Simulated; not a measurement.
# TiSi3W: what a guessed cell relaxes into, part 2 of 2

Where does this trial cell of TiSi3W go when cell and atoms are let free?

DFT PBE, scalar-relativistic, plane waves, PAW.

### 4 Spin check on a coarse mesh

The input, input.yaml:

```yaml
crystal:
  lattice:
    - [4.681094489, 0.0, 0.0]
    - [0.0, 4.681094489, 0.0]
    - [0.0, 0.0, 4.681094489]
  atoms:
    - { symbol: Ti, position: [0.5, 0.5, 0.5], spin: 1.0 }
    - { symbol: Si, position: [0.5, 0.0, 0.0] }
    - { symbol: Si, position: [0.0, 0.5, 0.0] }
    - { symbol: Si, position: [0.0, 0.0, 0.5] }
    - { symbol: W, position: [0.0, 0.0, 0.0] }
basis:
  ecutwfc: 420
kpoints:
  mp_grid: { grid: [4, 4, 4] }
hamiltonian:
  xc: pbe
scf:
  occupations: { method: gaussian, width: 0.1 }
  lower_state_search: "off"
output:
  forces: true
  stress: true
  eigenvalues: true
  populations: true
magnetization:
  spin_polarized: true
```

Command:

```sh
$ dft run input.yaml --threads 1 --pin off --max-ram 2560MiB --backend cpu --events-out ev --progress --plain --runs-dir out
```

The log of the run, shortened:

```text
[...]
SCF converged after 15 iterations
an eigenvalue changed by more than its tolerance at an iteration that met the thresholds in force, so the SCF went on 1 time: the last check found none over its tolerance
Magnetization: 2.5401 μB (20.2701 up, 17.7299 down)
Absolute magnetization: 2.5512 μB (∫|ρ↑−ρ↓|, with the PAW one-centre terms)
Spin contamination: 0.0625 ħ² per cell (⟨S²⟩ above its minimum at these occupations)
Per-site moments (μB) at R_I (Å): [(1.9285673050521603, 1.3653888833255865), (0.02099804066462607, 0.9654757383562501), (0.020998040664626044, 0.9654757383562501), (0.02099804066462596, 0.9654757383562501), (0.05949627368750782, 0.9654757383562501)]
Free energy (F): -14787.877207 eV
[...]
E sigma→0 (E₀):  -14787.865636 eV
Entropy (-TS):   -0.023141 eV (-4.628 meV/atom)
Fermi energy:    9.887787 eV
[...]
--- Forces (eV/Å), atoms counted from 1 ---
  atom   1  Ti     0.00000000    -0.00000000    -0.00000000
  atom   2  Si    -0.00000000    -0.00000000     0.00000000
  atom   3  Si    -0.00000000     0.00000000     0.00000000
  atom   4  Si     0.00000000    -0.00000000    -0.00000000
  atom   5  W     -0.00000000     0.00000000    -0.00000000
[...]
--- Stress (GPa, compression-positive) ---
        2.238146       0.000000       0.000000
        0.000000       2.238146       0.000000
        0.000000       0.000000       2.238146
  P = ⅓ Tr σ = 2.2381 GPa (22.381 kbar)
--- Band table (eV; the first three rows and the last of 20) ---
[... band rows left out ...]
[...]
--- Löwdin populations: 5 sites ---
  site symbol       q [e]    m [muB]
     0     Ti     11.3045     2.2817
     1     Si      4.0934     0.0407
     2     Si      4.0934     0.0407
     3     Si      4.0934     0.0407
     4      W     14.1078     0.0883
  spilling = 0.008091 (of n_electrons = 38.000000)
```

It took 9 s on 1 thread of Arm Neoverse V1, shared host; peak memory 0.38 GiB.

Site by site:

```tsv
atom	moment in the atom's sphere (μB)	Löwdin electrons
Ti1	1.93	11.30
Si2	0.02	4.09
Si3	0.02	4.09
Si4	0.02	4.09
W5	0.06	14.11
```

The Löwdin counts miss 0.31 of the 38 electrons, which the atomic orbitals do not span, so they are no charges.

The same cell is solved with trial moments on Ti. The largest site moment that stays is 1.93 μB and the cell's total 2.54 μB. The workflow keeps spin only above 0.25 μB on a site, so spin is kept from here on.

### 5 Full relaxation

The end of the coarse run is made exact in the group found at a tolerance of 0.06 Å and reduced to its primitive cell.

The input, input.yaml:

```yaml
crystal:
  lattice:
    - [4.681094489, 0.0, 0.0]
    - [0.0, 4.681094489, 0.0]
    - [0.0, 0.0, 4.681094489]
  atoms:
    - { symbol: Ti, position: [0.5, 0.5, 0.5], spin: 2.12 }
    - { symbol: Si, position: [0.5, 0.0, 0.0] }
    - { symbol: Si, position: [0.0, 0.5, 0.0] }
    - { symbol: Si, position: [0.0, 0.0, 0.5] }
    - { symbol: W, position: [0.0, 0.0, 0.0] }
basis:
  ecutwfc: 420
kpoints:
  mp_grid: { grid: [8, 8, 8] }
hamiltonian:
  xc: pbe
scf:
  occupations: { method: gaussian, width: 0.1 }
output:
  forces: true
  stress: true
  eigenvalues: true
  populations: true
  write_density: true
  write_potential: true
  elf: true
  volumetric_format: npy
magnetization:
  spin_polarized: true
relax:
  adjacent_minimum: "off"
  f_tol: 0.01
  max_steps: 80
  cell: { stress_tol: 0.05 }
```

Command:

```sh
$ dft run input.yaml --threads 1 --pin off --max-ram 2560MiB --backend cpu --events-out ev --progress --plain --runs-dir out
```

The log of the run:

```text
Warning: where an SCF of this run starts from atoms to list the orders of its open shells, Ti (site 0, from 0) starts with 2.00 μB on its 3d shell, in the place of the 2.12 μB that the deck gives it: its open shells can hold no more by Hund's first rule. To start from spheres of the given moment, type scf.initial_density.shell_occupations: []
Warning: RAYON_NUM_THREADS=1 ignored (pool sized by the plan → 1); use --threads N
Engine: dft, aarch64-unknown-linux-gnu
Pseudopotentials: kind: paw
Pseudopotential: Ti, paw, valence charge 12, recommended cutoff 420 eV (normal), Ti.paw
Pseudopotential: Si, paw, valence charge 4, recommended cutoff 420 eV (normal), Si.paw
Pseudopotential: W, paw, valence charge 14, recommended cutoff 420 eV (normal), W.paw
Functional definition: PBE
  parameter kappa = 0.804
  parameter beta = 0.06672455060314922
  exchange = pbe_x(kappa = kappa, mu = beta*pi^2/3)
  correlation = pbe_c(beta = beta)
Crystal: 5 atoms, lattice volume = 102.575 Å³
Basis set: ecut = 420 eV, 2007 PW (Γ), exchange–correlation on 64×64×64 points (8 copies of the dense FFT grid, shifted against one another)
Bands: 26, of which v1, the nominal top of the filled ones, is band 19 counted from 1 (18 counted from 0)
Symmetry: 48 space group operations
Space group: Pm-3m (ITA 221), of the structure as read, at distance tolerance 4.7e-5 Å
Magnetic group: BNS 221.92 (UNI 1594), of the structure as read, at distance tolerance 4.7e-5 Å
k-points: 35 of 512
Non-local potential: Ti, projectors of the file, l = 0: 3, l = 1: 2, l = 2: 3, l = 3: 1
Non-local potential: Si, projectors of the file, l = 0: 2, l = 1: 2, l = 2: 2
Non-local potential: W, projectors of the file, l = 0: 3, l = 1: 2, l = 2: 2, l = 3: 1
PAW form: soft (Blöchl's): semilocal exchange-correlation on the pseudo side does not see the compensation charge
PAW one-centre angular grid: Ti, 590 points (default); XC on 64 Gauss nodes
PAW one-centre angular grid: Si, 110 points (default); XC on 64 Gauss nodes
PAW one-centre angular grid: W, 590 points (default); XC on 64 Gauss nodes
Initial density: superposition of atomic densities (chi_scale 0.1, normalization cell, long waves kept (reshape's long-wave potential 0.00 eV rms))
Starting moments: Σ|m| = 2.12 μB on 1 of 5 sites
Initial wavefunctions: pseudopotential atomic-orbital guess
Functional: x = pbe(κ = 0.804, μ = 0.2195149727645171), c = pbe(β = 0.06672455060314922)
SCF iter   1: F=—  HF=-14787.903493 eV  |F-HF|=—  |Δ(HF+E_count)|=         —  Δρ=2.82e-2 (↑2.82e-2 ↓2.39e-2)  dr2=2.56e0  dr2_m=2.58e-2  M=2.127 μB ∫|m|=2.170 μB  β_m=0.30  ethr=3.10e-3  ⟨swp⟩=5.3  Hψ=8132  notcnv=0
Mixer restart at iter 1: flushing history
preconditioner: auto → Kerker (q_TF=auto, 2.312 Å⁻¹)  [metal: Δε(μ)=0.009 eV  Ē_g=5.538 eV  σ=0.100 eV  W_gap=0.05  n_scr=18 (ndim 8)  ℏωp=17.2 eV  f_vac=0.000  D(μ)=8.76/eV (n_scr^D=92)]
spin=Collinear: Kerker preconditioning applied to the charge; magnetization (m = ρ↑ − ρ↓) channel mixes plain (no charge-response kernel on spin).
SCF iter   2: F=—  HF=-14787.947747 eV  |F-HF|=—  |Δ(HF+E_count)|=   4.43e-2  Δρ=1.86e-2 (↑1.86e-2 ↓1.73e-2)  dr2=1.15e0  dr2_m=1.82e-2  M=2.116 μB ∫|m|=2.156 μB  β_m=0.57  ethr=3.10e-3  ⟨swp⟩=2.2  Hψ=2909  notcnv=0  defer=72
SCF iter   3: F=—  HF=-14787.874814 eV  |F-HF|=—  |Δ(HF+E_count)|=   7.29e-2  Δρ=7.10e-3 (↑7.10e-3 ↓4.75e-3)  dr2=8.56e-2  dr2_m=1.01e-2  M=2.102 μB ∫|m|=2.153 μB  β_m=0.74  ethr=3.04e-3  ⟨swp⟩=3.4  Hψ=3507  notcnv=0  defer=72
SCF iter   4: F=—  HF=-14787.876015 eV  |F-HF|=—  |Δ(HF+E_count)|=         —  Δρ=2.49e-3 (↑2.49e-3 ↓6.89e-4)  dr2=1.29e-2  dr2_m=1.43e-3  M=2.072 μB ∫|m|=2.126 μB  β_m=0.74  ethr=2.25e-4  ⟨swp⟩=3.0  Hψ=3695  notcnv=0  defer=74
Mixer restart at iter 4: flushing history
SCF iter   5: F=—  HF=-14787.876594 eV  |F-HF|=—  |Δ(HF+E_count)|=   5.78e-4  Δρ=1.11e-3 (↑1.11e-3 ↓4.48e-4)  dr2=1.27e-3  dr2_m=1.97e-4  M=2.076 μB ∫|m|=2.134 μB  β_m=0.77  ethr=3.39e-5  ⟨swp⟩=2.2  Hψ=2559  notcnv=0  defer=74
SCF iter   6: F=—  HF=-14787.876986 eV  |F-HF|=—  |Δ(HF+E_count)|=   3.92e-4  Δρ=4.41e-4 (↑4.41e-4 ↓1.84e-4)  dr2=3.67e-4  dr2_m=3.24e-5  M=2.076 μB ∫|m|=2.133 μB  β_m=0.86  ethr=3.35e-6  ⟨swp⟩=2.0  Hψ=3252  notcnv=0  defer=74
SCF iter   7: F=—  HF=-14787.877078 eV  |F-HF|=—  |Δ(HF+E_count)|=   9.18e-5  Δρ=2.75e-4 (↑2.75e-4 ↓5.25e-5)  dr2=1.60e-4  dr2_m=1.49e-5  M=2.079 μB ∫|m|=2.138 μB  β_m=0.93  ethr=9.66e-7  ⟨swp⟩=2.3  Hψ=2533  notcnv=0  defer=74
SCF iter   8: F=—  HF=-14787.877092 eV  |F-HF|=—  |Δ(HF+E_count)|=   1.42e-5  Δρ=1.04e-4 (↑1.04e-4 ↓4.26e-5)  dr2=2.53e-5  dr2_m=1.85e-6  M=2.077 μB ∫|m|=2.136 μB  β_m=0.81  ethr=4.22e-7  ⟨swp⟩=2.0  Hψ=2790  notcnv=0  defer=74
SCF iter   9: F=—  HF=-14787.877209 eV  |F-HF|=—  |Δ(HF+E_count)|=   1.16e-4  Δρ=6.07e-5 (↑6.07e-5 ↓1.32e-5)  dr2=9.79e-6  dr2_m=7.11e-7  M=2.077 μB ∫|m|=2.136 μB  β_m=0.90  ethr=6.66e-8  ⟨swp⟩=2.2  Hψ=2361  notcnv=0  defer=74
SCF iter  10: F=—  HF=-14787.877209 eV  |F-HF|=—  |Δ(HF+E_count)|=   2.52e-7  Δρ=1.43e-5 (↑1.43e-5 ↓3.89e-6)  dr2=5.83e-7  dr2_m=4.20e-8  M=2.078 μB ∫|m|=2.137 μB  β_m=0.95  ethr=2.58e-8  ⟨swp⟩=1.8  Hψ=1956  notcnv=0  defer=74
SCF iter  11: F=—  HF=-14787.877209 eV  |F-HF|=—  |Δ(HF+E_count)|=   1.91e-8  Δρ=6.83e-6 (↑6.83e-6 ↓9.16e-7)  dr2=1.06e-7  dr2_m=1.05e-8  M=2.078 μB ∫|m|=2.137 μB  β_m=0.98  ethr=1.54e-9  ⟨swp⟩=2.2  Hψ=2418  notcnv=0  defer=74
SCF iter  12: F=—  HF=-14787.877209 eV  |F-HF|=—  |Δ(HF+E_count)|=   8.29e-9  Δρ=2.46e-6 (↑2.46e-6 ↓3.67e-7)  dr2=1.39e-8  dr2_m=1.29e-9  M=2.078 μB ∫|m|=2.137 μB  β_m=0.99  ethr=2.79e-10  ⟨swp⟩=1.8  Hψ=1952  notcnv=0  defer=74
SCF iter  13: F=-14787.877209 eV  HF=-14787.877209 eV  |F-HF|=9.28e-11  |Δ(HF+E_count)|=  6.18e-11  Δρ=1.80e-7 (↑1.80e-7 ↓6.75e-8)  dr2=1.20e-10  dr2_m=5.22e-12  M=2.078 μB ∫|m|=2.137 μB  ethr=3.67e-11  ⟨swp⟩=7.9  Hψ=10030  notcnv=0
SCF 1 converged in 13 iterations: F = -14787.877209 eV  dr2 = 1.20e-10
relax step   1: F+E_penalty+E_count = -14787.87720875 eV  Δ(F+E_penalty+E_count) = +0.000e0 eV  max|allowed force component| = 6.791e-30 eV/Å  Δτ_max = 0.0000 Å  P = +1.862 GPa  Ω = 102.575 Å³  (13 SCF iters, dr2 threshold 1.00e-7 eV, accepted)
[... 19 lines left out ...]
relax step   2: F+E_penalty+E_count = -14787.88900171 eV  Δ(F+E_penalty+E_count) = -1.179e-2 eV  max|allowed force component| = 1.143e-28 eV/Å  Δτ_max = 0.0000 Å  P = +0.047 GPa  Ω = 104.650 Å³  energy of the carried Pulay correction = -3.726e-4 eV  (9 SCF iters, dr2 threshold 5.00e-7 eV, accepted)
[... 13 lines left out ...]
relax step   3: F+E_penalty+E_count = -14787.88937971 eV  Δ(F+E_penalty+E_count) = -3.780e-4 eV  max|allowed force component| = 7.250e-29 eV/Å  Δτ_max = 0.0000 Å  P = +0.050 GPa  Ω = 104.650 Å³  stress off target by 5.00e-2 GPa  SCF on the basis re-selected at this cell (its energy is not comparable with the rows above)  (8 SCF iters)
basis re-selected at this cell: Δ(F+E_penalty+E_count) = -3.780e-4 eV, ΔP = +0.003 GPa vs the last step (what re-selecting the basis moved, of the pressure what is left beyond the Pulay correction that the steps carried, after the strain that the cell walked since its last selection, with what the two solves' SCF thresholds leave and, on support functions, any second-order correction that the steps lacked; it is no measure of the basis error at this ecutwfc). This SCF's stress stands 5.00e-2 GPa from its target on what of the cell is left free (relax.cell.stress_tol is 5.00e-2 GPa) and its largest allowed force component is 7.25e-29 eV/Å (relax.f_tol is 1.00e-2 eV/Å): within both
SCF converged after 8 iterations
Magnetization: 2.0969 μB (20.0484 up, 17.9516 down)
Absolute magnetization: 2.1567 μB (∫|ρ↑−ρ↓|, with the PAW one-centre terms)
Spin contamination: 0.0955 ħ² per cell (⟨S²⟩ above its minimum at these occupations)
Per-site moments (μB) at R_I (Å): [(1.776176260826511, 1.3745327475641607), (0.0021859713273666976, 0.9719414267655948), (0.002185971327366674, 0.9719414267655948), (0.0021859713273664214, 0.9719414267655948), (0.020767143471687222, 0.9719414267655948)]
Free energy (F): -14787.889380 eV
Harris-Foulkes:  -14787.889380 eV  (|F-HF|=7.28e-12)
Internal energy: -14787.861568 eV  (E = F + TS)
E sigma→0 (E₀):  -14787.875474 eV
Entropy (-TS):   -0.027812 eV (-5.562 meV/atom)
Fermi energy:    9.496573 eV
--- Per-component energies (eV) ---
  E_band       = -425.443338
  E_kinetic    = 838.674537
  E_local      = -2562.095517  (includes V_loc(G=0)·N_el)
  E_nonlocal   = 93.638278
  E_hartree    = 1003.261793
  E_xc         = -526.787530
  E_vxc        = -496.364195  (∫ρ·V_xc dr)
  E_paw        = -11149.926058  (= ΣΔE_a)
  E_vpaw       = -305.820041  (= ΣTr[D̂ρ^β])
  E_aug_tail   = 0.000061  (compensation charges beyond the density's cutoff)
  E_ewald      = -2484.627131
  E_smearing   = -0.027812  (= −TS)
  E_closure    = 0.000000  (closes the sum)
  Σ components = -14787.889380   (vs F -14787.889380, Δ=0.00e0)
--- Forces (eV/Å), atoms counted from 1 ---
  atom   1  Ti    -0.00000000     0.00000000     0.00000000
  atom   2  Si     0.00000000    -0.00000000     0.00000000
  atom   3  Si     0.00000000     0.00000000    -0.00000000
  atom   4  Si     0.00000000    -0.00000000    -0.00000000
  atom   5  W      0.00000000     0.00000000    -0.00000000
  max |Σ_I F_I| component: 7.93e-29 eV/Å
--- Stress (GPa, compression-positive) ---
        0.049991       0.000000      -0.000000
       -0.000000       0.049991      -0.000000
       -0.000000      -0.000000       0.049991
  P = ⅓ Tr σ = 0.0500 GPa (0.500 kbar)
--- Band table (eV; the first three rows and the last of 70) ---
  k-point 0 ↑: bands = ["-64.2745", "-48.6410", "-28.7061", "-28.7061", "-28.7061", "-24.9243", "-24.9243", "-24.9243", "-1.4362", "1.9407", "1.9407", "6.2965", "6.2965", "6.2965", "7.6277", "7.6277", "7.6277", "8.5985", "8.5985", "9.2500", "9.7221", "9.7221", "9.7221", "10.4342", "10.4342", "10.4342"]
[... 3 lines left out ...]
--- Relaxed structure (2 steps of the walk, 2 accepted, 1 SCFs on fresh bases) ---
  F+E_penalty+E_count = -14787.88937971 eV   max|allowed force component| = 7.250e-29 eV/Å   (the final SCF, on the basis selected at the relaxed cell)
  cell:  # Å, volume = 104.6498 Å³
    - [4.712443281287733, -1.3642003772742921e-34, 4.49383653690355e-34]
    - [-1.3642003772742921e-34, 4.712443281287733, 0.0]
    - [4.49383653690355e-34, 0.0, 4.712443281287733]
  atoms:
    - { symbol: Ti, position: [0.49999999999999994, 0.49999999999999994, 0.49999999999999994] }
    - { symbol: Si, position: [0.49999999999999994, 1.8080300121710262e-37, 9.64282673157886e-37] }
    - { symbol: Si, position: [-4.71427084654968e-36, 0.49999999999999994, 7.499976346783583e-37] }
    - { symbol: Si, position: [-4.714270846549672e-36, -2.477670757419576e-37, 0.49999999999999994] }
    - { symbol: W, position: [-8.142831462222175e-36, -1.138389266922508e-37, 4.285700769590619e-37] }
--- Löwdin populations: 5 sites ---
  site symbol       q [e]    m [muB]
     0     Ti     11.2371     2.0593
     1     Si      4.1259    -0.0049
     2     Si      4.1259    -0.0049
     3     Si      4.1259    -0.0049
     4      W     14.0845     0.0251
  spilling = 0.007914 (of n_electrons = 38.000000)
```

Wall time 50 s (1 thread of Arm Neoverse V1, shared host); peak memory 0.48 GiB.

The steps of the relaxation:

```csv
step,energy from step 1 (eV/cell),largest force component (eV/Å),pressure (GPa),volume (Å³)
1,0.0000,0.0000,1.86,102.58
2,-0.0118,0.0000,0.05,104.65
3,-0.0122,0.0000,0.05,104.65
```

Step 1 is the start. Step 3 repeats the geometry before it on a plane-wave basis chosen anew for that cell, so its energy need not be comparable with the rows above.

|  | before | after | change |
| --- | --- | --- | --- |
| a (Å) | 4.681 | 4.712 | +0.7 % |
| b (Å) | 4.681 | 4.712 | +0.7 % |
| c (Å) | 4.681 | 4.712 | +0.7 % |
| volume (Å³/atom) | 20.52 | 20.93 | +2.0 % |
| shortest distance (Å) | 2.341 | 2.356 | +0.7 % |
| space group (0.01 Å) | Pm-3m | Pm-3m | same |

Forces and stress were held to the start's 48 operations: a distortion of lower symmetry was not tested.

Site by site:

```tsv
atom	moment in the atom's sphere (μB)	Löwdin electrons
Ti1	1.78	11.24
Si2	0.00	4.13
Si3	0.00	4.13
Si4	0.00	4.13
W5	0.02	14.08
```

The Löwdin counts miss 0.30 of the 38 electrons, which the atomic orbitals do not span, so they are no charges.

Density in a lattice plane of the grid's cell (edges 4.71 and 4.71 Å, at 0.000 of the third edge), which holds Si and W.

Values in e/Å³, 12 rows by 12 columns:
```
5.37 4.27 1.24 0.50 0.52 0.35 0.18 0.35 0.52 0.50 1.24 4.27
1.99 1.24 0.46 0.31 0.33 0.34 0.31 0.34 0.33 0.31 0.46 1.24
0.62 0.50 0.31 0.21 0.18 0.18 0.18 0.18 0.18 0.21 0.31 0.50
0.59 0.52 0.33 0.18 0.11 0.09 0.09 0.09 0.11 0.18 0.33 0.52
0.25 0.35 0.34 0.18 0.09 0.06 0.05 0.06 0.09 0.18 0.34 0.35
0.04 0.18 0.31 0.18 0.09 0.05 0.05 0.05 0.09 0.18 0.31 0.18
0.25 0.35 0.34 0.18 0.09 0.06 0.05 0.06 0.09 0.18 0.34 0.35
0.59 0.52 0.33 0.18 0.11 0.09 0.09 0.09 0.11 0.18 0.33 0.52
0.62 0.50 0.31 0.21 0.18 0.18 0.18 0.18 0.18 0.21 0.31 0.50
1.99 1.24 0.46 0.31 0.33 0.34 0.31 0.34 0.33 0.31 0.46 1.24
5.37 4.27 1.24 0.50 0.52 0.35 0.18 0.35 0.52 0.50 1.24 4.27
3.56 5.37 1.99 0.62 0.59 0.25 0.04 0.25 0.59 0.62 1.99 5.37
```
Columns run along the first of these edges and rows up along the second, over one cell in 12 and 12 even steps from the bottom left corner. Atoms in the plane (fractional): Si at (0.50, 0.00), Si at (1.00, 0.50), W at (1.00, 0.00).

ELF in the same plane.

Values, 12 rows by 12 columns:
```
0.56 0.71 0.41 0.46 0.81 0.55 0.34 0.55 0.81 0.46 0.41 0.71
0.56 0.41 0.21 0.45 0.75 0.72 0.57 0.72 0.75 0.45 0.21 0.41
0.47 0.46 0.45 0.45 0.53 0.56 0.54 0.56 0.53 0.45 0.45 0.46
0.80 0.81 0.75 0.53 0.32 0.26 0.25 0.26 0.32 0.53 0.75 0.81
0.42 0.55 0.72 0.56 0.26 0.14 0.12 0.14 0.26 0.56 0.72 0.55
0.68 0.34 0.57 0.54 0.25 0.12 0.10 0.12 0.25 0.54 0.57 0.34
0.42 0.55 0.72 0.56 0.26 0.14 0.12 0.14 0.26 0.56 0.72 0.55
0.80 0.81 0.75 0.53 0.32 0.26 0.25 0.26 0.32 0.53 0.75 0.81
0.47 0.46 0.45 0.45 0.53 0.56 0.54 0.56 0.53 0.45 0.45 0.46
0.56 0.41 0.21 0.45 0.75 0.72 0.57 0.72 0.75 0.45 0.21 0.41
0.56 0.71 0.41 0.46 0.81 0.55 0.34 0.55 0.81 0.46 0.41 0.71
0.00 0.56 0.56 0.47 0.80 0.42 0.68 0.42 0.80 0.47 0.56 0.56
```
Columns run along the first of these edges and rows up along the second, over one cell in 12 and 12 even steps from the bottom left corner. Atoms in the plane (fractional): Si at (0.50, 0.00), Si at (1.00, 0.50), W at (1.00, 0.00).

Both are smooth fields of the valence electrons: close to the nuclei they are not physical.

Spin density (up less down) in a lattice plane of the grid's cell (edges 4.71 and 4.71 Å, at 0.000 of the third edge), which holds Si and W.

Ten even steps from '0' (0.00 e/Å³) to '9' (0.01 e/Å³):
```
767987666544344566678976
679975443333333334457997
888753211122222111235788
886531000012221000013568
775310000012221000001357
764210001123332110001246
764210012344544321001246
654211123456665432111245
443221234567876543212234
333322234578987543222333
443221234567876543212234
654211123456665432111245
764210012344544321001246
764210001123332110001246
775310000012221000001357
886531000012221000013568
888753211122222111235788
679975443333333334457997
767987666544344566678976
976898777754345777789867
```
Columns run along the first of these edges and rows up along the second, over one cell in 24 and 20 even steps from the bottom left corner. Atoms in the plane (fractional): Si at (0.50, 0.00), Si at (1.00, 0.50), W at (1.00, 0.00).

The highest ELF values outside the cores: 0.81 beside Si, off the lines to its neighbours, 0.9 Å from Si; 0.81 on the Si–W line, 0.9 Å from Si.

### 6 Outcome

The summary covers parts 1 to 2. Changes of volume or cell count from the first structure of part 1.

| quantity | value |
| --- | --- |
| symmetry at the end (tolerance 0.05 Å) | space group Pm-3m (No. 221) |
| conventional cell | a = 4.712 Å, b = 4.712 Å, c = 4.712 Å, α = 90.00°, β = 90.00°, γ = 90.00° |
| volume | 20.93 Å³/atom |
| energy over the elements | +0.81 eV/atom |
| gap on the mesh | none (metal) |
| total moment | 2.10 μB/cell |

In words: The space group Pm-3m (No. 221) is kept, and the volume per atom grows by 41.1 % from the first guess. The formation energy is positive, so the separate elements lie lower. No finished test with a distortion of lower symmetry is shown, so the end may be a saddle point. The runs treat W without spin-orbit coupling. Other magnetic orders were not searched.
